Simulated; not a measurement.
# SiGeF (quartet): PBE, r2SCAN, PBE0, B3LYP, r2SCAN0 over vertical spin and charge gaps and displaced geometries, cc-pVDZ

Aim: run SiGeF (quartet) with these functionals over vertical spin and charge gaps and displaced geometries, and hold them against the top wave-function level at the same points.

Computed with an electronic-structure code, Gaussian basis. Level: cc-pVDZ, all electrons in the functionals.

Plan: PBE, r2SCAN, PBE0, B3LYP, r2SCAN0, at charge 0, quartet; charge 0, doublet; charge 0, sextet; charge 1, triplet; charge 1, quintet; displaced geometry v1; displaced geometry v2 (not every functional at every point).

39 further runs of the same task are left out: 10 for a known fault of the program, 14 that didn't finish, 15 set aside as unsound or not needed.

## Step 1: The system

The geometry is a PBE0/def2-TZVP stationary point (not a proven minimum). No spin-orbit coupling is included. The filled d shell of Ge may be among the frozen orbitals whatever the setting's name suggests; the logs give the count.

3 atoms, charge 0, spin multiplicity 4.

Atoms are counted from 1 here; the program's logs count them from 0.

Bond lengths: F1–Ge2 1.759 Å, Ge2–Si3 2.416 Å. Angles: F1–Ge2–Si3 106.7°.

As a file:

```
atom   x (Å)    y (Å)    z (Å)
  F1  0.0000  -1.0682   1.3607
 Ge2  0.0000   0.3971   0.3881
 Si3  0.0000  -0.3044  -1.9241
```

No dispersion term is added. B3LYP takes the VWN-RPA correlation.

The geometry shown and the zero of energy belong to the point charge 0, quartet. The yardstick, UCCSDT(Q), and other wave-function levels (R restricted, U unrestricted, valence and pair active spaces) come from earlier runs.

## Step 2: PBE, charge 0, quartet

in.yaml reads:

```yaml
crystal:
  periodic: [false, false, false]
  atoms:
    - {symbol: F, position_ang: [0.000000, -1.068183, 1.360686]}
    - {symbol: Ge, position_ang: [0.000000, 0.397053, 0.388067]}
    - {symbol: Si, position_ang: [0.000000, -0.304362, -1.924126]}
basis:
  gaussian: {orbitals: cc-pVDZ}
magnetization: {spin_polarized: true, initial_magnetization: 3}
hamiltonian: {xc: {name: PBE}}
output: {orbitals: {seedname: orbitals}}
```

Command:

```bash
$ dft run in.yaml --threads 1 --pin off --events-out ev --progress --plain --max-ram 2393MiB
```

The log of the run, shortened:

```text
Functional definition: PBE
  name "PBE"
  cite "Perdew, Burke & Ernzerhof, Phys. Rev. Lett. 77, 3865 (1996) doi:10.1103/PhysRevLett.77.3865"
  parent pbe
[...]
749 factors; their error is unknown
[...]
mean field -67095.08484984 eV, -2465.6988895497 hartree, gradient 3.0e-5 eV, S^2 3.751773; 3 other end points of the search recorded, 0 dependent functions left out
reference -67095.08488031 eV, -2465.6988906693 hartree; 29, 26 occupied and 30, 33 virtual orbitals, 749 factors
Total energy: -67095.08488031 eV, -2465.6988906693 hartree
```

It took 4.3 s on 1 thread of Arm Neoverse V2, shared host.

From the report: ⟨S²⟩ of the determinant 3.752 (pure quartet: 3.75).

## Step 3: PBE, charge 0, doublet

in.yaml: that of step 2 with these lines changed.

```diff
@@ -8,3 +8,3 @@
   gaussian: {orbitals: cc-pVDZ}
-magnetization: {spin_polarized: true, initial_magnetization: 3}
+magnetization: {spin_polarized: true, initial_magnetization: 1}
 hamiltonian: {xc: {name: PBE}}
```

Same command.

The log of the run, shortened:

```text
Functional definition: PBE
  name "PBE"
  cite "Perdew, Burke & Ernzerhof, Phys. Rev. Lett. 77, 3865 (1996) doi:10.1103/PhysRevLett.77.3865"
  parent pbe
[...]
749 factors; their error is unknown
[...]
mean field -67094.98368675 eV, -2465.6951718746 hartree, gradient 4.4e-6 eV, S^2 1.418188; 15 other end points of the search recorded, 0 dependent functions left out
reference -67094.98371539 eV, -2465.6951729271 hartree; 28, 27 occupied and 31, 32 virtual orbitals, 749 factors
Total energy: -67094.98371539 eV, -2465.6951729271 hartree
```

Wall time 24 s (1 thread of Arm Neoverse V2, shared host).

From the report: ⟨S²⟩ of the determinant 1.418 (pure doublet: 0.75). The determinant is far from a pure spin state, so its energy mixes those of several spin states (harmless only where they are near-degenerate, as at dissociation).

From charge 0, quartet: +2.3 kcal/mol.

## Step 4: PBE, charge 0, sextet

in.yaml: that of step 3 with these lines changed.

```diff
@@ -8,3 +8,3 @@
   gaussian: {orbitals: cc-pVDZ}
-magnetization: {spin_polarized: true, initial_magnetization: 1}
+magnetization: {spin_polarized: true, initial_magnetization: 5}
 hamiltonian: {xc: {name: PBE}}
```

The command is unchanged.

The log of the run, shortened:

```text
Functional definition: PBE
  name "PBE"
  cite "Perdew, Burke & Ernzerhof, Phys. Rev. Lett. 77, 3865 (1996) doi:10.1103/PhysRevLett.77.3865"
  parent pbe
[...]
749 factors; their error is unknown
[...]
mean field -67090.80376701 eV, -2465.5415626575 hartree, gradient 1.6e-5 eV, S^2 8.751676; 3 other end points of the search recorded, 0 dependent functions left out
reference -67090.80379855 eV, -2465.5415638167 hartree; 30, 25 occupied and 29, 34 virtual orbitals, 749 factors
Total energy: -67090.80379855 eV, -2465.5415638167 hartree
```

It took 4.8 s on 1 thread of Arm Neoverse V2, shared host.

From the report: ⟨S²⟩ of the determinant 8.752 (pure sextet: 8.75).

From charge 0, quartet: +98.7 kcal/mol.

## Step 5: PBE, charge 1, triplet

in.yaml: that of step 4 with these lines changed.

```diff
@@ -8,3 +8,4 @@
   gaussian: {orbitals: cc-pVDZ}
-magnetization: {spin_polarized: true, initial_magnetization: 5}
+total_charge: 1
+magnetization: {spin_polarized: true, initial_magnetization: 2}
 hamiltonian: {xc: {name: PBE}}
```

The command is unchanged.

The log of the run, shortened:

```text
Functional definition: PBE
  name "PBE"
  cite "Perdew, Burke & Ernzerhof, Phys. Rev. Lett. 77, 3865 (1996) doi:10.1103/PhysRevLett.77.3865"
  parent pbe
[...]
749 factors; their error is unknown
[...]
mean field -67087.26280788 eV, -2465.4114348095 hartree, gradient 2.3e-5 eV, S^2 2.004800; 8 other end points of the search recorded, 0 dependent functions left out
reference -67087.26283900 eV, -2465.4114359532 hartree; 28, 26 occupied and 31, 33 virtual orbitals, 749 factors
Total energy: -67087.26283900 eV, -2465.4114359532 hartree
```

Wall time 7 s (1 thread of Arm Neoverse V2, shared host).

From the report: ⟨S²⟩ of the determinant 2.005 (pure triplet: 2.00).

From charge 0, quartet: +180.4 kcal/mol.

## Step 6: PBE, charge 1, quintet

in.yaml: that of step 5 with these lines changed.

```diff
@@ -9,3 +9,3 @@
 total_charge: 1
-magnetization: {spin_polarized: true, initial_magnetization: 2}
+magnetization: {spin_polarized: true, initial_magnetization: 4}
 hamiltonian: {xc: {name: PBE}}
```

Launched as before.

The log of the run, shortened:

```text
Functional definition: PBE
  name "PBE"
  cite "Perdew, Burke & Ernzerhof, Phys. Rev. Lett. 77, 3865 (1996) doi:10.1103/PhysRevLett.77.3865"
  parent pbe
[...]
749 factors; their error is unknown
[...]
mean field -67084.25121009 eV, -2465.3007606321 hartree, gradient 3.3e-5 eV, S^2 6.001708; 7 other end points of the search recorded, 0 dependent functions left out
reference -67084.25124325 eV, -2465.3007618507 hartree; 29, 25 occupied and 30, 34 virtual orbitals, 749 factors
Total energy: -67084.25124325 eV, -2465.3007618507 hartree
```

It took 9 s on 1 thread of Arm Neoverse V2, shared host.

From the report: ⟨S²⟩ of the determinant 6.002 (pure quintet: 6.00).

From charge 0, quartet: +249.8 kcal/mol.

## Step 7: PBE, displaced geometry v1

in.yaml reads:

```yaml
crystal:
  periodic: [false, false, false]
  atoms:
    - {symbol: F, position_ang: [-0.010551, -1.068515, 1.380066]}
    - {symbol: Ge, position_ang: [-0.011384, 0.380578, 0.396294]}
    - {symbol: Si, position_ang: [0.036580, -0.261527, -1.958513]}
basis:
  gaussian: {orbitals: cc-pVDZ}
magnetization: {spin_polarized: true, initial_magnetization: 3}
hamiltonian: {xc: {name: PBE}}
output: {orbitals: {seedname: orbitals}}
```

Same command.

The log of the run, shortened:

```text
Functional definition: PBE
  name "PBE"
  cite "Perdew, Burke & Ernzerhof, Phys. Rev. Lett. 77, 3865 (1996) doi:10.1103/PhysRevLett.77.3865"
  parent pbe
[...]
749 factors; their error is unknown
[...]
mean field -67095.08068328 eV, -2465.6987364315 hartree, gradient 2.9e-5 eV, S^2 3.751814; 3 other end points of the search recorded, 0 dependent functions left out
reference -67095.08071377 eV, -2465.6987375520 hartree; 29, 26 occupied and 30, 33 virtual orbitals, 749 factors
Total energy: -67095.08071377 eV, -2465.6987375520 hartree
```

Run time: 4.2 s. Hardware: 1 thread of Arm Neoverse V2, shared host.

From the report: ⟨S²⟩ of the determinant 3.752 (pure quartet: 3.75).

From charge 0, quartet: +0.1 kcal/mol.

## Step 8: PBE, displaced geometry v2

in.yaml reads:

```yaml
crystal:
  periodic: [false, false, false]
  atoms:
    - {symbol: F, position_ang: [0.120737, -1.067622, 1.352851]}
    - {symbol: Ge, position_ang: [-0.044137, 0.405988, 0.391826]}
    - {symbol: Si, position_ang: [0.032483, -0.327851, -1.928548]}
basis:
  gaussian: {orbitals: cc-pVDZ}
magnetization: {spin_polarized: true, initial_magnetization: 3}
hamiltonian: {xc: {name: PBE}}
output: {orbitals: {seedname: orbitals}}
```

Launched as before.

The log of the run, shortened:

```text
Functional definition: PBE
  name "PBE"
  cite "Perdew, Burke & Ernzerhof, Phys. Rev. Lett. 77, 3865 (1996) doi:10.1103/PhysRevLett.77.3865"
  parent pbe
[...]
749 factors; their error is unknown
[...]
mean field -67095.09453141 eV, -2465.6992453408 hartree, gradient 1.2e-5 eV, S^2 3.751762; 3 other end points of the search recorded, 0 dependent functions left out
reference -67095.09456185 eV, -2465.6992464594 hartree; 29, 26 occupied and 30, 33 virtual orbitals, 749 factors
Total energy: -67095.09456185 eV, -2465.6992464594 hartree
```

Wall time 4.2 s (1 thread of Arm Neoverse V2, shared host).

From the report: ⟨S²⟩ of the determinant 3.752 (pure quartet: 3.75).

From charge 0, quartet: -0.2 kcal/mol.

## Step 9: r2SCAN, charge 0, quartet

in.yaml reads:

```yaml
crystal:
  periodic: [false, false, false]
  atoms:
    - {symbol: F, position_ang: [0.000000, -1.068183, 1.360686]}
    - {symbol: Ge, position_ang: [0.000000, 0.397053, 0.388067]}
    - {symbol: Si, position_ang: [0.000000, -0.304362, -1.924126]}
basis:
  gaussian: {orbitals: cc-pVDZ}
magnetization: {spin_polarized: true, initial_magnetization: 3}
hamiltonian: {xc: {name: r2SCAN}}
output: {forces: true}
```

Same command.

The log of the run:

```text
Functional definition: r2SCAN
  name "r2SCAN"
  cite "Furness, Kaplan, Ning, Perdew & Sun, J. Phys. Chem. Lett. 11, 8208 (2020) doi:10.1021/acs.jpclett.0c02405"
  cite "Furness, Kaplan, Ning, Perdew & Sun, J. Phys. Chem. Lett. 11, 9248 (2020) doi:10.1021/acs.jpclett.0c03077"
  parent r2scan
  parameter k0 = 0.174
  parameter k1 = 0.065
  parameter a1 = 4.9479
  exchange = r2scan_x(k0 = k0, k1 = k1, a1 = a1)
  correlation = r2scan_c
749 factors; their error is unknown
mean field evaluation 1: about -67106.1600 eV, gradient 2.2e1 eV
mean field evaluation 2: about -67073.0544 eV, gradient 9.7e1 eV
mean field evaluation 4: about -67107.4211 eV, gradient 6.6e0 eV
mean field evaluation 8: about -67107.8851 eV, gradient 1.4e-1 eV
mean field evaluation 16: about -67107.8691 eV, gradient 2.3e-4 eV
mean field evaluation 32: about -67107.8691 eV, gradient 1.6e-5 eV
mean field -67107.86912940 eV, -2466.1687031581 hartree, gradient 1.6e-5 eV, S^2 3.754505; 3 other end points of the search recorded, 0 dependent functions left out
the calculation of the forces begins
reference -67107.86913953 eV, -2466.1687035304 hartree; 29, 26 occupied and 30, 33 virtual orbitals, 749 factors
Total energy: -67107.86913953 eV, -2466.1687035304 hartree
Atom 0 at     0.000000    -1.068183     1.360686 Å, force     0.000000    -0.413178     0.270550 eV/Å
Atom 1 at     0.000000     0.397053     0.388067 Å, force     0.000000     0.435624    -0.204321 eV/Å
Atom 2 at     0.000000    -0.304362    -1.924126 Å, force    -0.000000    -0.022446    -0.066229 eV/Å
Dipole moment:     0.000000     0.325166    -0.067887 e Å
```

It took 14 s on 1 thread of Arm Neoverse V2, shared host.

From the report: ⟨S²⟩ of the determinant 3.755 (pure quartet: 3.75).

## Step 10: r2SCAN, charge 0, doublet

in.yaml: that of step 9 with these lines changed.

```diff
@@ -8,4 +8,3 @@
   gaussian: {orbitals: cc-pVDZ}
-magnetization: {spin_polarized: true, initial_magnetization: 3}
+magnetization: {spin_polarized: true, initial_magnetization: 1}
 hamiltonian: {xc: {name: r2SCAN}}
-output: {forces: true}
```

Launched as before.

The log of the run, shortened:

```text
Functional definition: r2SCAN
  name "r2SCAN"
  cite "Furness, Kaplan, Ning, Perdew & Sun, J. Phys. Chem. Lett. 11, 8208 (2020) doi:10.1021/acs.jpclett.0c02405"
  cite "Furness, Kaplan, Ning, Perdew & Sun, J. Phys. Chem. Lett. 11, 9248 (2020) doi:10.1021/acs.jpclett.0c03077"
  parent r2scan
[...]
749 factors; their error is unknown
[...]
mean field -67107.78999013 eV, -2466.1657948435 hartree, gradient 4.8e-6 eV, S^2 1.527345; 15 other end points of the search recorded, 0 dependent functions left out
reference -67107.78999993 eV, -2466.1657952038 hartree; 28, 27 occupied and 31, 32 virtual orbitals, 749 factors
Total energy: -67107.78999993 eV, -2466.1657952038 hartree
```

It took 73 s on 1 thread of Arm Neoverse V2, shared host.

From the report: ⟨S²⟩ of the determinant 1.527 (pure doublet: 0.75). The determinant is far from a pure spin state, so its energy mixes those of several spin states (harmless only where they are near-degenerate, as at dissociation).

From charge 0, quartet: +1.8 kcal/mol.

## Step 11: r2SCAN, charge 0, sextet

in.yaml: that of step 10 with these lines changed.

```diff
@@ -8,3 +8,4 @@
   gaussian: {orbitals: cc-pVDZ}
-magnetization: {spin_polarized: true, initial_magnetization: 1}
+magnetization: {spin_polarized: true, initial_magnetization: 5}
 hamiltonian: {xc: {name: r2SCAN}}
+output: {forces: true}
```

Launched as before.

The log of the run:

```text
Functional definition: r2SCAN
  name "r2SCAN"
  cite "Furness, Kaplan, Ning, Perdew & Sun, J. Phys. Chem. Lett. 11, 8208 (2020) doi:10.1021/acs.jpclett.0c02405"
  cite "Furness, Kaplan, Ning, Perdew & Sun, J. Phys. Chem. Lett. 11, 9248 (2020) doi:10.1021/acs.jpclett.0c03077"
  parent r2scan
  parameter k0 = 0.174
  parameter k1 = 0.065
  parameter a1 = 4.9479
  exchange = r2scan_x(k0 = k0, k1 = k1, a1 = a1)
  correlation = r2scan_c
749 factors; their error is unknown
mean field evaluation 1: about -67102.9558 eV, gradient 1.6e1 eV
mean field evaluation 2: about -67097.9418 eV, gradient 4.0e1 eV
mean field evaluation 4: about -67103.9679 eV, gradient 2.2e0 eV
mean field evaluation 8: about -67104.0192 eV, gradient 1.4e-1 eV
mean field evaluation 16: about -67104.0029 eV, gradient 6.8e-5 eV
mean field -67104.00290195 eV, -2466.0266219200 hartree, gradient 6.7e-5 eV, S^2 8.754165; 0 other end points of the search recorded, 0 dependent functions left out
the calculation of the forces begins
reference -67104.00291244 eV, -2466.0266223054 hartree; 30, 25 occupied and 29, 34 virtual orbitals, 749 factors
Total energy: -67104.00291244 eV, -2466.0266223054 hartree
Atom 0 at     0.000000    -1.068183     1.360686 Å, force     0.000000    -0.390576     0.479261 eV/Å
Atom 1 at     0.000000     0.397053     0.388067 Å, force    -0.000000     0.237139    -0.525490 eV/Å
Atom 2 at     0.000000    -0.304362    -1.924126 Å, force    -0.000000     0.153436     0.046228 eV/Å
Dipole moment:     0.000000     0.299019    -0.200368 e Å
```

Wall time 7.5 s (1 thread of Arm Neoverse V2, shared host).

From the report: ⟨S²⟩ of the determinant 8.754 (pure sextet: 8.75).

From charge 0, quartet: +89.2 kcal/mol.

## Step 12: r2SCAN, charge 1, triplet

in.yaml: that of step 11 with these lines changed.

```diff
@@ -8,4 +8,4 @@
   gaussian: {orbitals: cc-pVDZ}
-magnetization: {spin_polarized: true, initial_magnetization: 5}
+total_charge: 1
+magnetization: {spin_polarized: true, initial_magnetization: 2}
 hamiltonian: {xc: {name: r2SCAN}}
-output: {forces: true}
```

The command is unchanged.

The log of the run, shortened:

```text
Functional definition: r2SCAN
  name "r2SCAN"
  cite "Furness, Kaplan, Ning, Perdew & Sun, J. Phys. Chem. Lett. 11, 8208 (2020) doi:10.1021/acs.jpclett.0c02405"
  cite "Furness, Kaplan, Ning, Perdew & Sun, J. Phys. Chem. Lett. 11, 9248 (2020) doi:10.1021/acs.jpclett.0c03077"
  parent r2scan
[...]
749 factors; their error is unknown
[...]
mean field -67099.86651658 eV, -2465.8746125611 hartree, gradient 6.8e-5 eV, S^2 2.018315; 6 other end points of the search recorded, 0 dependent functions left out
reference -67099.86652699 eV, -2465.8746129437 hartree; 28, 26 occupied and 31, 33 virtual orbitals, 749 factors
Total energy: -67099.86652699 eV, -2465.8746129437 hartree
```

Wall time 18 s (1 thread of Arm Neoverse V2, shared host).

From the report: ⟨S²⟩ of the determinant 2.018 (pure triplet: 2.00).

From charge 0, quartet: +184.5 kcal/mol.

## Step 13: r2SCAN, charge 1, quintet

in.yaml: that of step 12 with these lines changed.

```diff
@@ -9,3 +9,3 @@
 total_charge: 1
-magnetization: {spin_polarized: true, initial_magnetization: 2}
+magnetization: {spin_polarized: true, initial_magnetization: 4}
 hamiltonian: {xc: {name: r2SCAN}}
```

Same command.

The log of the run, shortened:

```text
Functional definition: r2SCAN
  name "r2SCAN"
  cite "Furness, Kaplan, Ning, Perdew & Sun, J. Phys. Chem. Lett. 11, 8208 (2020) doi:10.1021/acs.jpclett.0c02405"
  cite "Furness, Kaplan, Ning, Perdew & Sun, J. Phys. Chem. Lett. 11, 9248 (2020) doi:10.1021/acs.jpclett.0c03077"
  parent r2scan
[...]
749 factors; their error is unknown
[...]
mean field -67097.15714184 eV, -2465.7750448762 hartree, gradient 4.8e-5 eV, S^2 6.004323; 3 other end points of the search recorded, 0 dependent functions left out
reference -67097.15715263 eV, -2465.7750452725 hartree; 29, 25 occupied and 30, 34 virtual orbitals, 749 factors
Total energy: -67097.15715263 eV, -2465.7750452725 hartree
```

Wall time 14 s (1 thread of Arm Neoverse V2, shared host).

From the report: ⟨S²⟩ of the determinant 6.004 (pure quintet: 6.00).

From charge 0, quartet: +247.0 kcal/mol.

## Step 14: r2SCAN, displaced geometry v1

in.yaml reads:

```yaml
crystal:
  periodic: [false, false, false]
  atoms:
    - {symbol: F, position_ang: [-0.010551, -1.068515, 1.380066]}
    - {symbol: Ge, position_ang: [-0.011384, 0.380578, 0.396294]}
    - {symbol: Si, position_ang: [0.036580, -0.261527, -1.958513]}
basis:
  gaussian: {orbitals: cc-pVDZ}
magnetization: {spin_polarized: true, initial_magnetization: 3}
hamiltonian: {xc: {name: r2SCAN}}
output: {forces: true}
```

Same command.

The log of the run:

```text
Functional definition: r2SCAN
  name "r2SCAN"
  cite "Furness, Kaplan, Ning, Perdew & Sun, J. Phys. Chem. Lett. 11, 8208 (2020) doi:10.1021/acs.jpclett.0c02405"
  cite "Furness, Kaplan, Ning, Perdew & Sun, J. Phys. Chem. Lett. 11, 9248 (2020) doi:10.1021/acs.jpclett.0c03077"
  parent r2scan
  parameter k0 = 0.174
  parameter k1 = 0.065
  parameter a1 = 4.9479
  exchange = r2scan_x(k0 = k0, k1 = k1, a1 = a1)
  correlation = r2scan_c
749 factors; their error is unknown
mean field evaluation 1: about -67106.1741 eV, gradient 2.2e1 eV
mean field evaluation 2: about -67075.5139 eV, gradient 9.4e1 eV
mean field evaluation 4: about -67107.4025 eV, gradient 6.6e0 eV
mean field evaluation 8: about -67107.8783 eV, gradient 1.4e-1 eV
mean field evaluation 16: about -67107.8624 eV, gradient 2.3e-4 eV
mean field evaluation 32: about -67107.8624 eV, gradient 1.5e-5 eV
mean field -67107.86237802 eV, -2466.1684550495 hartree, gradient 1.5e-5 eV, S^2 3.754557; 3 other end points of the search recorded, 0 dependent functions left out
the calculation of the forces begins
reference -67107.86238819 eV, -2466.1684554231 hartree; 29, 26 occupied and 30, 33 virtual orbitals, 749 factors
Total energy: -67107.86238819 eV, -2466.1684554231 hartree
Atom 0 at    -0.010551    -1.068515     1.380066 Å, force     0.001495    -0.583582     0.328207 eV/Å
Atom 1 at    -0.011384     0.380578     0.396294 Å, force     0.000406     0.593161    -0.446495 eV/Å
Atom 2 at     0.036580    -0.261527    -1.958513 Å, force    -0.001901    -0.009579     0.118288 eV/Å
Dipole moment:    -0.002891     0.316742    -0.056186 e Å
```

Wall time 14 s (1 thread of Arm Neoverse V2, shared host).

From the report: ⟨S²⟩ of the determinant 3.755 (pure quartet: 3.75).

From charge 0, quartet: +0.2 kcal/mol.

## Step 15: r2SCAN, displaced geometry v2

in.yaml reads:

```yaml
crystal:
  periodic: [false, false, false]
  atoms:
    - {symbol: F, position_ang: [0.120737, -1.067622, 1.352851]}
    - {symbol: Ge, position_ang: [-0.044137, 0.405988, 0.391826]}
    - {symbol: Si, position_ang: [0.032483, -0.327851, -1.928548]}
basis:
  gaussian: {orbitals: cc-pVDZ}
magnetization: {spin_polarized: true, initial_magnetization: 3}
hamiltonian: {xc: {name: r2SCAN}}
output: {forces: true}
```

The command is unchanged.

The log of the run:

```text
Functional definition: r2SCAN
  name "r2SCAN"
  cite "Furness, Kaplan, Ning, Perdew & Sun, J. Phys. Chem. Lett. 11, 8208 (2020) doi:10.1021/acs.jpclett.0c02405"
  cite "Furness, Kaplan, Ning, Perdew & Sun, J. Phys. Chem. Lett. 11, 9248 (2020) doi:10.1021/acs.jpclett.0c03077"
  parent r2scan
  parameter k0 = 0.174
  parameter k1 = 0.065
  parameter a1 = 4.9479
  exchange = r2scan_x(k0 = k0, k1 = k1, a1 = a1)
  correlation = r2scan_c
749 factors; their error is unknown
mean field evaluation 1: about -67106.1352 eV, gradient 2.2e1 eV
mean field evaluation 2: about -67069.9427 eV, gradient 1.0e2 eV
mean field evaluation 4: about -67107.3864 eV, gradient 6.8e0 eV
mean field evaluation 8: about -67107.8878 eV, gradient 1.5e-1 eV
mean field evaluation 16: about -67107.8718 eV, gradient 1.0e-4 eV
mean field -67107.87184526 eV, -2466.1688029640 hartree, gradient 1.8e-5 eV, S^2 3.754508; 3 other end points of the search recorded, 0 dependent functions left out
the calculation of the forces begins
reference -67107.87185539 eV, -2466.1688033362 hartree; 29, 26 occupied and 30, 33 virtual orbitals, 749 factors
Total energy: -67107.87185539 eV, -2466.1688033362 hartree
Atom 0 at     0.120737    -1.067622     1.352851 Å, force     0.023440    -0.208973     0.166718 eV/Å
Atom 1 at    -0.044137     0.405988     0.391826 Å, force    -0.019478     0.172167    -0.221983 eV/Å
Atom 2 at     0.032483    -0.327851    -1.928548 Å, force    -0.003963     0.036806     0.055266 eV/Å
Dipole moment:    -0.036875     0.332165    -0.069207 e Å
```

Run time: 14 s. Hardware: 1 thread of Arm Neoverse V2, shared host.

From the report: ⟨S²⟩ of the determinant 3.755 (pure quartet: 3.75).

From charge 0, quartet: -0.1 kcal/mol.

(Part 1 of 3 ends here.)
